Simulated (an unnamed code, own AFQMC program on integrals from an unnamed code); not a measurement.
# The chlorine atom (doublet): AFQMC on the coupled-cluster ladder, def2-SVP

Aim: compute the chlorine atom (doublet) with auxiliary-field quantum Monte Carlo on the same integrals as coupled cluster, and set the energies side by side.

Method: def2-SVP, frozen cores; program: unnamed code, Gaussian basis, and an in-house AFQMC program on its integrals; all values are calculated.

The runs, in order: Full CI; PBE (unrestricted); r2SCAN (unrestricted); PBE0 (unrestricted); B3LYP (unrestricted); wB97M-V (unrestricted); B2PLYP (unrestricted); CCSD(T) on UHF; Full CI; Full CI (quartet); CCSDT(Q) on UHF; CCSDTQ on UHF; Phaseless AFQMC, CISD trial on UHF; Phaseless AFQMC, single-determinant trial on UHF; Free-projection AFQMC, CISD trial on UHF.

### 1 The atom

A free atom, in its lowest state of this spin that the program finds.

1 atom, charge 0, spin multiplicity 2.

### 2 Full CI

File in.yaml:

```yaml
crystal:
  periodic: [false, false, false]
  atoms:
    - {symbol: Cl, position_ang: [0.000000, 0.000000, 0.000000]}
basis:
  gaussian: {orbitals: def2-SVP}
magnetization: {spin_polarized: false, initial_magnetization: 1}
correlation: {method: fci, electrons: outside_noble_gas}
```

Launch:

```sh
$ dft run in.yaml --threads 1 --pin off --events-out ev --progress --plain --max-ram 24576MiB --backend cuda --devices 0, --max-vram 18GiB
```

Standard output:

```text
Functional definition: HF
  name "HF"
  cite "Fock, Z. Phys. 61, 126 (1930) doi:10.1007/BF01340294"
  parent pbe
  exchange = exact_x
  correlation = 0
131 factors; integrals over basis functions are off by at most 2.6e-8 eV
mean field evaluation 1: about -12498.5807 eV, gradient 2.9e0 eV
mean field evaluation 2: about -12498.5807 eV, gradient 2.9e0 eV
mean field evaluation 4: about -12498.6087 eV, gradient 9.5e-2 eV
mean field evaluation 8: about -12498.6090 eV, gradient 6.0e-4 eV
mean field evaluation 16: about -12498.6090 eV, gradient 1.1e-6 eV
mean field evaluation 32: about -12498.6090 eV, gradient 9.8e-4 eV
mean field -12498.60896890 eV, -459.3154077455 hartree, gradient 1.3e-6 eV, S^2 0.750000; 3 other end points of the search recorded, 0 dependent functions left out
5 core orbitals not correlated: weight in the atoms' cores, before any rotation towards them, 1.000 or more for the frozen orbitals, at most 0.000 for the correlated occupied ones
reference -12498.60896890 eV, -459.3154077455 hartree; 4, 3 occupied and 9, 10 virtual orbitals, 131 factors
state -12502.17045838 eV, -459.4462900699 hartree
Total energy: -12502.17045838 eV, -459.4462900699 hartree
```

It took 1.9 min on 1 × NVIDIA H100 80GB HBM3 with 1 thread of AMD EPYC 7R13 (Zen 3), shared host; peak host memory 0.77 GiB.

From the report: 25,620 determinants, symmetry B2u.

### 3 PBE (unrestricted)

File in.yaml:

```yaml
crystal:
  periodic: [false, false, false]
  atoms:
    - {symbol: Cl, position_ang: [0.000000, 0.000000, 0.000000]}
basis:
  gaussian: {orbitals: def2-SVP}
magnetization: {spin_polarized: true, initial_magnetization: 1}
hamiltonian: {xc: {name: PBE}}
output: {orbitals: {seedname: orbitals}}
```

Launch:

```sh
$ dft run in.yaml --threads 1 --pin off --events-out ev --progress --plain --max-ram 8192MiB --backend cpu
```

Standard output:

```text
Functional definition: PBE
  name "PBE"
  cite "Perdew, Burke & Ernzerhof, Phys. Rev. Lett. 77, 3865 (1996) doi:10.1103/PhysRevLett.77.3865"
  parent pbe
  parameter kappa = 0.804
  parameter beta = 0.06672455060314922
  exchange = pbe_x(kappa = kappa, mu = beta*pi^2/3)
  correlation = pbe_c(beta = beta)
165 factors; their error is unknown
mean field evaluation 1: about -12511.6578 eV, gradient 3.4e0 eV
mean field evaluation 2: about -12511.7163 eV, gradient 1.5e0 eV
mean field evaluation 4: about -12511.7264 eV, gradient 1.1e-2 eV
mean field evaluation 8: about -12511.7143 eV, gradient 9.1e-5 eV
mean field evaluation 16: about -12511.7143 eV, gradient 2.1e-5 eV
mean field -12511.71428598 eV, -459.7970192653 hartree, gradient 4.3e-6 eV, S^2 0.751591; 2 other end points of the search recorded, 0 dependent functions left out
reference -12511.71429866 eV, -459.7970197313 hartree; 9, 8 occupied and 9, 10 virtual orbitals, 165 factors
Total energy: -12511.71429866 eV, -459.7970197313 hartree
```

Run time: 0.42 s. Hardware: 1 thread of AMD EPYC 7R13 (Zen 3), shared host; peak memory 0.71 GiB.

From the report: ⟨S²⟩ of the determinant 0.752 (pure doublet: 0.75).

### 4 r2SCAN (unrestricted)

Changes to in.yaml since step 3:

```diff
@@ -7,3 +7,2 @@
 magnetization: {spin_polarized: true, initial_magnetization: 1}
-hamiltonian: {xc: {name: PBE}}
-output: {orbitals: {seedname: orbitals}}
+hamiltonian: {xc: {name: r2SCAN}}
```

Same command.

Standard output:

```text
Functional definition: r2SCAN
  name "r2SCAN"
  cite "Furness, Kaplan, Ning, Perdew & Sun, J. Phys. Chem. Lett. 11, 8208 (2020) doi:10.1021/acs.jpclett.0c02405"
  cite "Furness, Kaplan, Ning, Perdew & Sun, J. Phys. Chem. Lett. 11, 9248 (2020) doi:10.1021/acs.jpclett.0c03077"
  parent r2scan
  parameter k0 = 0.174
  parameter k1 = 0.065
  parameter a1 = 4.9479
  exchange = r2scan_x(k0 = k0, k1 = k1, a1 = a1)
  correlation = r2scan_c
165 factors; their error is unknown
mean field evaluation 1: about -12516.0886 eV, gradient 3.3e0 eV
mean field evaluation 2: about -12516.1552 eV, gradient 9.3e-1 eV
mean field evaluation 4: about -12516.1592 eV, gradient 1.5e-2 eV
mean field evaluation 8: about -12516.1489 eV, gradient 4.9e-4 eV
mean field evaluation 16: about -12516.1489 eV, gradient 4.3e-4 eV
mean field -12516.14886253 eV, -459.9599869475 hartree, gradient 4.6e-5 eV, S^2 0.753054; 1 other end points of the search recorded, 0 dependent functions left out
reference -12516.14886492 eV, -459.9599870354 hartree; 9, 8 occupied and 9, 10 virtual orbitals, 165 factors
Total energy: -12516.14886492 eV, -459.9599870354 hartree
```

Wall time 0.79 s (1 thread of AMD EPYC 7R13 (Zen 3), shared host); peak memory 0.71 GiB.

From the report: ⟨S²⟩ of the determinant 0.753 (pure doublet: 0.75).

### 5 PBE0 (unrestricted)

Changes to in.yaml since step 4:

```diff
@@ -7,2 +7,3 @@
 magnetization: {spin_polarized: true, initial_magnetization: 1}
-hamiltonian: {xc: {name: r2SCAN}}
+hamiltonian: {xc: {name: PBE0}}
+output: {orbitals: {seedname: orbitals}}
```

The command is unchanged.

Standard output:

```text
Functional definition: PBE0
  name "PBE0"
  cite "Adamo & Barone, J. Chem. Phys. 110, 6158 (1999) doi:10.1063/1.478522"
  cite "Perdew, Burke & Ernzerhof, Phys. Rev. Lett. 77, 3865 (1996) doi:10.1103/PhysRevLett.77.3865"
  parent pbe
  parameter a = 0.25
  parameter kappa = 0.804
  parameter beta = 0.06672455060314922
  exchange = (1 - a)*pbe_x(kappa = kappa, mu = beta*pi^2/3) + a*exact_x
  correlation = pbe_c(beta = beta)
98 factors; integrals over basis functions are off by at most 9.6e-5 eV
mean field evaluation 1: about -12512.7855 eV, gradient 3.0e0 eV
mean field evaluation 2: about -12512.8399 eV, gradient 6.6e-1 eV
mean field evaluation 4: about -12512.8412 eV, gradient 6.9e-1 eV
mean field evaluation 8: about -12512.8438 eV, gradient 1.3e-3 eV
mean field -12512.84378936 eV, -459.8385277488 hartree, gradient 6.8e-6 eV, S^2 0.752250; 0 other end points of the search recorded, 0 dependent functions left out
reference -12512.84379887 eV, -459.8385280981 hartree; 9, 8 occupied and 9, 10 virtual orbitals, 98 factors
Total energy: -12512.84379887 eV, -459.8385280981 hartree
```

It took 0.37 s on 1 thread of AMD EPYC 7R13 (Zen 3), shared host; peak memory 0.71 GiB.

From the report: ⟨S²⟩ of the determinant 0.752 (pure doublet: 0.75).

### 6 B3LYP (unrestricted)

Changes to in.yaml since step 5:

```diff
@@ -7,3 +7,2 @@
 magnetization: {spin_polarized: true, initial_magnetization: 1}
-hamiltonian: {xc: {name: PBE0}}
-output: {orbitals: {seedname: orbitals}}
+hamiltonian: {xc: {name: B3LYP}}
```

The command is unchanged.

Standard output (excerpt; [...] marks lines left out):

```text
Functional definition: B3LYP
  name "B3LYP"
  cite "Stephens, Devlin, Chabalowski & Frisch, J. Phys. Chem. 98, 11623 (1994) doi:10.1021/j100096a001"
  cite "Becke, Phys. Rev. A 38, 3098 (1988) doi:10.1103/PhysRevA.38.3098"
  cite "Lee, Yang & Parr, Phys. Rev. B 37, 785 (1988) doi:10.1103/PhysRevB.37.785"
  cite "Vosko, Wilk & Nusair, Can. J. Phys. 58, 1200 (1980) doi:10.1139/p80-159"
[...]
98 factors; integrals over basis functions are off by at most 9.6e-5 eV
[...]
mean field -12517.40095305 eV, -460.0060004255 hartree, gradient 3.8e-6 eV, S^2 0.751753; 0 other end points of the search recorded, 0 dependent functions left out
reference -12517.40107097 eV, -460.0060047588 hartree; 9, 8 occupied and 9, 10 virtual orbitals, 98 factors
Total energy: -12517.40107097 eV, -460.0060047588 hartree
```

Wall time 0.34 s (1 thread of AMD EPYC 7R13 (Zen 3), shared host); peak memory 0.71 GiB.

From the report: ⟨S²⟩ of the determinant 0.752 (pure doublet: 0.75).

### 7 wB97M-V (unrestricted)

Changes to in.yaml since step 6:

```diff
@@ -7,2 +7,3 @@
 magnetization: {spin_polarized: true, initial_magnetization: 1}
-hamiltonian: {xc: {name: B3LYP}}
+hamiltonian: {xc: {name: wB97M-V}}
+output: {orbitals: {seedname: orbitals}}
```

Same command.

Standard output (excerpt; [...] marks lines left out):

```text
Functional definition: wB97M-V
  name "wB97M-V"
  cite "Mardirossian & Head-Gordon, J. Chem. Phys. 144, 214110 (2016) doi:10.1063/1.4952647"
  cite "Becke, J. Chem. Phys. 107, 8554 (1997) doi:10.1063/1.475007"
  cite "Vydrov & Van Voorhis, J. Chem. Phys. 133, 244103 (2010) doi:10.1063/1.3521275"
  # Of w^i u^j: cxij and so on, Table III.
[...]
  gx(w, u) = 1 - cx + cx01*u + cx10*w
  gss(w, u) = css00 + css04*u^4 + css10*w + css20*w^2 + css43*w^4*u^3
  gos(w, u) = cos00 + cos10*w + (cos20 + cos21*u)*w^2 + (cos60 + cos61*u)*w^6
[...]
      + integral(e_c_pw_mod_opposite_spin*gos(b97_w_opposite, b97_u_opposite)) + vv10(b, c)
98 factors; integrals over basis functions are off by at most 9.6e-5 eV
35 factors; integrals over basis functions are off by at most 4.1e-5 eV
[...]
mean field -12516.35765469 eV, -459.9676599179 hartree, gradient 3.4e-5 eV, S^2 0.751146; 0 other end points of the search recorded, 0 dependent functions left out
reference -12516.35766594 eV, -459.9676603312 hartree; 9, 8 occupied and 9, 10 virtual orbitals, 98 factors
Total energy: -12516.35766594 eV, -459.9676603312 hartree
```

Run time: 1 s. Hardware: 1 thread of AMD EPYC 7R13 (Zen 3), shared host; peak memory 0.71 GiB.

From the report: ⟨S²⟩ of the determinant 0.751 (pure doublet: 0.75).

### 8 B2PLYP (unrestricted)

Changes to in.yaml since step 7:

```diff
@@ -7,3 +7,3 @@
 magnetization: {spin_polarized: true, initial_magnetization: 1}
-hamiltonian: {xc: {name: wB97M-V}}
-output: {orbitals: {seedname: orbitals}}
+hamiltonian: {xc: {name: B2PLYP}}
+correlation: {electrons: outside_noble_gas}
```

Same command.

Standard output (excerpt; [...] marks lines left out):

```text
Functional definition: B2PLYP
  name "B2PLYP"
  cite "Grimme, J. Chem. Phys. 124, 034108 (2006) doi:10.1063/1.2148954"
  cite "Becke, Phys. Rev. A 38, 3098 (1988) doi:10.1103/PhysRevA.38.3098"
  cite "Lee, Yang & Parr, Phys. Rev. B 37, 785 (1988) doi:10.1103/PhysRevB.37.785"
[...]
98 factors; integrals over basis functions are off by at most 9.6e-5 eV
[...]
mean field -12512.10445936 eV, -459.8113578725 hartree, gradient 3.3e-6 eV, S^2 0.752979; 0 other end points of the search recorded, 0 dependent functions left out
5 core orbitals not correlated: weight in the atoms' cores, before any rotation towards them, 1.000 or more for the frozen orbitals, at most 0.000 for the correlated occupied ones
reference -12512.10453464 eV, -459.8113606391 hartree; 4, 3 occupied and 9, 10 virtual orbitals, 98 factors
second order -3.57383426 eV of doubles, -0.00000000 eV of singles
Total energy: -12513.06946989 eV, -459.8468213554 hartree
```

It took 0.43 s on 1 thread of AMD EPYC 7R13 (Zen 3), shared host; peak memory 0.71 GiB.

From the report: ⟨S²⟩ of the determinant 0.753 (pure doublet: 0.75).

### 9 CCSD(T) on UHF

File in.yaml:

```yaml
crystal:
  periodic: [false, false, false]
  atoms:
    - {symbol: Cl, position_ang: [0.000000, 0.000000, 0.000000]}
basis:
  gaussian: {orbitals: def2-SVP}
magnetization: {spin_polarized: true, initial_magnetization: 1}
correlation: {method: ccsd_t, electrons: outside_noble_gas, hamiltonian_folder: ham}
```

Launch:

```sh
$ dft run in.yaml --threads 1 --pin off --events-out ev --progress --plain --max-ram 24576MiB --backend cuda --devices 0, --max-vram 18GiB
```

Standard output (excerpt; [...] marks lines left out):

```text
Functional definition: HF
  name "HF"
  cite "Fock, Z. Phys. 61, 126 (1930) doi:10.1007/BF01340294"
  parent pbe
[...]
98 factors; integrals over basis functions are off by at most 9.6e-5 eV
[...]
mean field -12498.71497327 eV, -459.3193033344 hartree, gradient 6.6e-6 eV, S^2 0.755409; 4 other end points of the search recorded, 0 dependent functions left out
5 core orbitals not correlated: weight in the atoms' cores, before any rotation towards them, 1.000 or more for the frozen orbitals, at most 0.000 for the correlated occupied ones
reference -12498.71497327 eV, -459.3193033344 hartree; 4, 3 occupied and 9, 10 virtual orbitals, 98 factors
second order -2.96431886 eV of doubles, -0.00000000 eV of singles
cycle   1  -3.32906769 eV  change   -3.6e-1 eV  update   3.1e-2
[...]
cycle   7  -3.41950246 eV  change    1.9e-6 eV  update   1.3e-6
perturbative correction -0.02793300 eV, -0.0010265189 hartree
Total energy: -12502.16240873 eV, -459.4459942508 hartree
```

Wall time 65 s (1 × NVIDIA H100 80GB HBM3 with 1 thread of AMD EPYC 7R13 (Zen 3), shared host); peak host memory 0.78 GiB.

From the report: ⟨S²⟩ of the determinant 0.755 (pure doublet: 0.75); correlation -3.4474 eV; T1 0.005; largest double amplitude 0.05.

This run also writes the integrals to the folder ham.

### 10 Full CI

File in.yaml:

```yaml
hamiltonian:
  integrals:
    folder: ../ham
correlation: {method: fci}
```

Launched as before.

Standard output:

```text
Functional definition: HF
  name "HF"
  cite "Fock, Z. Phys. 61, 126 (1930) doi:10.1007/BF01340294"
  parent pbe
  exchange = exact_x
  correlation = 0
reference -12498.71497327 eV, -459.3193033344 hartree; 4, 3 occupied and 9, 10 virtual orbitals, 98 factors
state -12502.17097284 eV, -459.4463089758 hartree
Total energy: -12502.17097284 eV, -459.4463089758 hartree
```

Run time: 66 s. Hardware: 1 × NVIDIA H100 80GB HBM3 with 1 thread of AMD EPYC 7R13 (Zen 3), shared host; peak host memory 0.71 GiB.

From the report: 25,620 determinants.

(Part 1 of 2 ends here.)
